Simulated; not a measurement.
Crystal: MoPd.

```
CELL_PARAMETERS angstrom
1.38767 0.80117 4.64477
-1.38767 0.80117 4.64477
0.00000 -1.60234 4.64477
ATOMIC_POSITIONS crystal
Pd 0.50000 0.50000 0.50000
Mo 0.00000 0.00000 0.00000
```

The cell comes from a database or a generator and needn't be the stable form of this composition.

A run of the program on this cell left the log below. Logs are shortened: lines on timing, memory, paths and dates and some standing lists are left out, and cuts for length are marked.

```text
Warning: RAYON_NUM_THREADS=1 ignored (pool sized by the plan → 1); use --threads N
LAPW: plane waves up to 8.286 Å⁻¹, error target 1.0e-3 eV per atom; small_component_spin mean_spin; Mo in spheres of 1.388 Å, 30 of its electrons in bands, Dirac shells []; Pd in spheres of 1.388 Å, 28 of its electrons in bands, Dirac shells [] (how accurate: hamiltonian.pseudopotentials.lapw.basis_error, Limitations)
Engine: dft, x86_64-unknown-linux-gnu
Pseudopotentials: kind: all_electron
Pseudopotential: Pd, LAPW, valence charge 28, lapw/all_electron/scalar/gaussian/Pd, Koelling and Harmon's equation, gaussian nucleus
Pseudopotential: Mo, LAPW, valence charge 30, lapw/all_electron/scalar/gaussian/Mo, Koelling and Harmon's equation, gaussian nucleus
Functional definition: PBEsol
  exchange = pbesol_x
  correlation = pbesol_c
Crystal: 2 atoms, lattice volume = 30.983 Å³
Basis set: ecut = 261.59004759848114 eV, 313 PW (Γ), FFT grids on a1−a3, a2−a3, a3, exchange–correlation at level 2
Bands: 35, of which v1, the nominal top of the filled ones, is band 29 counted from 1 (28 counted from 0)
Symmetry: 12 space group operations
Space group: R-3m (ITA 166), of the structure as read, at distance tolerance 3.1e-5 Å
k-points: 146 of 1331
Non-local potential: Pd, projectors of the file, none
Non-local potential: Mo, projectors of the file, none
Initial density: superposition of atomic densities (chi_scale 0.1, normalization cell, long waves kept (reshape's long-wave potential 0.00 eV rms))
Initial wavefunctions: plane waves of lowest kinetic energy (no species holds an atomic orbital)
Functional: x = pbesol(κ = 0.804, μ = 0.12345679012345678), c = pbesol(β = 0.046)
iter 1 solved again at ethr=3.54e-2 eV; its pass at ethr=1.00e-1 eV (dr2=2.05e1 eV) is discarded
[... 18 lines left out ...]
SCF 1 converged in 15 iterations: F = -247359.595159 eV  dr2 = 5.45e-8
SCF converged after 15 iterations
Free energy (F): -247359.595159 eV
Harris-Foulkes:  -247359.595159 eV  (|F-HF|=6.54e-8)
Internal energy: -247359.594154 eV  (E = F + TS)
E sigma→0 (E₀):  -247359.594656 eV
Entropy (-TS):   -0.001005 eV (-0.503 meV/atom)
Fermi energy:    22.042346 eV
--- Per-component energies (eV) ---
  E_band       = -7255.202383
  E_kinetic    = 257318.169435
  E_xc         = -7166.052048
  E_electrostatic = -497511.711541  (all electrons and nuclei)
  E_smearing   = -0.001005  (= −TS)
  E_closure    = 0.000000  (closes the sum)
  E_atoms      = -247343.600601  (free atoms, spherical and without spin; not in F)
  Σ components = -247359.595159   (vs F -247359.595159, Δ=0.00e0)
  Basis errors (estimates in eV, not in F): energy 1.8e-4 per atom: plane waves 1.4e-4 (7.2e-5 summed), levels above the bands 0.0e0, relativity 2.5e-8, radial functions 4.3e-5, core shells 9.8e-8; eigenvalues (radial functions only) 2.2e-6; not estimated: angular momenta, meshes, grids; target (lapw.basis_error) 1.0e-3; muffin-tin radii Mo 1.388 Å, Pd 1.388 Å
--- Forces (eV/Å), atoms counted from 1 ---
  atom   1  Pd     0.00000000     0.00000000    -0.00000000
  atom   2  Mo    -0.00000000     0.00000000     0.00000000
  max |Σ_I F_I| component: 2.10e-30 eV/Å
--- Stress (GPa, compression-positive) ---
       -9.786263       0.000000      -0.000000
        0.000000      -9.786263       0.000000
       -0.000000       0.000000     -10.304402
  P = ⅓ Tr σ = -9.9590 GPa (-99.590 kbar)
--- Band table (eV; the first three rows and the last of 146) ---
  k-point 0: bands = ["-353.5421", "-353.4946", "-353.4946", "-303.1437", "-303.0988", "-303.0988", "-303.0075", "-303.0075", "-195.6925", "-195.6925", "-195.6839", "-195.6473", "-195.6473", "-62.6774", "-38.9588", "-28.5675", "-28.1852", "-28.1852", "-13.1404", "-12.3366", "-12.3366", "14.6191", "16.5218", "18.8286", "18.8286", "19.4700", "19.7102", "19.7102", "21.9467", "21.9467", "22.5345", "24.5658", "24.5658", "30.4171", "35.4642"]
  k-point 1: bands = ["-353.5421", "-353.4946", "-353.4946", "-303.1437", "-303.0988", "-303.0988", "-303.0075", "-303.0075", "-195.6925", "-195.6925", "-195.6839", "-195.6473", "-195.6473", "-62.6748", "-38.9444", "-28.5642", "-28.2083", "-28.1909", "-13.1273", "-12.4349", "-12.3589", "14.9072", "16.7426", "18.7038", "18.9907", "19.4356", "19.6224", "19.7398", "21.5541", "22.1004", "22.1615", "24.4454", "25.3983", "30.3980", "36.1001"]
  k-point 2: bands = ["-353.5421", "-353.4946", "-353.4946", "-303.1437", "-303.0988", "-303.0988", "-303.0075", "-303.0075", "-195.6925", "-195.6925", "-195.6839", "-195.6473", "-195.6473", "-62.6679", "-38.9055", "-28.5554", "-28.2698", "-28.2060", "-13.0918", "-12.6938", "-12.4183", "15.6919", "17.2710", "18.4467", "18.8357", "19.4333", "19.7962", "19.8636", "20.9005", "21.5429", "22.8310", "24.1283", "26.8173", "30.5324", "36.8572"]
  k-point 145: bands = ["-353.5421", "-353.4946", "-353.4946", "-303.1437", "-303.0988", "-303.0988", "-303.0075", "-303.0075", "-195.6925", "-195.6925", "-195.6839", "-195.6473", "-195.6473", "-62.6748", "-38.9455", "-28.5590", "-28.2084", "-28.1909", "-13.1449", "-12.4348", "-12.3594", "16.3108", "16.9289", "18.3585", "18.7517", "19.1105", "19.4323", "20.1061", "20.9845", "21.2481", "21.7331", "24.0326", "24.0811", "34.9034", "37.0399"]
```

Task: What input gives this log?

Result: Single point with PBEsol, no spin polarisation. The files as run (others can give the same):

input.yaml
```yaml
crystal:
  lattice:
    - [1.3876679665, 0.801170474, 4.6447711807]
    - [-1.3876679665, 0.801170474, 4.6447711807]
    - [0.0, -1.602340948, 4.6447711807]
  atoms:
    - { symbol: Pd, position: [0.5, 0.5, 0.5] }
    - { symbol: Mo, position: [0.0, 0.0, 0.0] }
kpoints:
  mp_grid: { grid: [11, 11, 11] }
scf:
  occupations: { method: gaussian, width: 0.02 }
hamiltonian:
  xc: pbesol
  pseudopotentials: { kind: all_electron, lapw: { basis_error: 0.001 } }
output:
  forces: true
  stress: true
  eigenvalues: true
```

Potentials or basis: all-electron LAPW, scalar-relativistic.
Command:
```sh
$ dft run input.yaml --threads 1 --pin off --max-ram 3072MiB --backend cpu --events-out ev --progress --plain --runs-dir out
```

Timing: the PBEsol single point behind this (2 atoms in its input) took 65 s of wall time on one thread of Intel Xeon at 2.7 GHz, with a peak memory of 0.65 GiB. The host was shared with other jobs. The program was a development build.
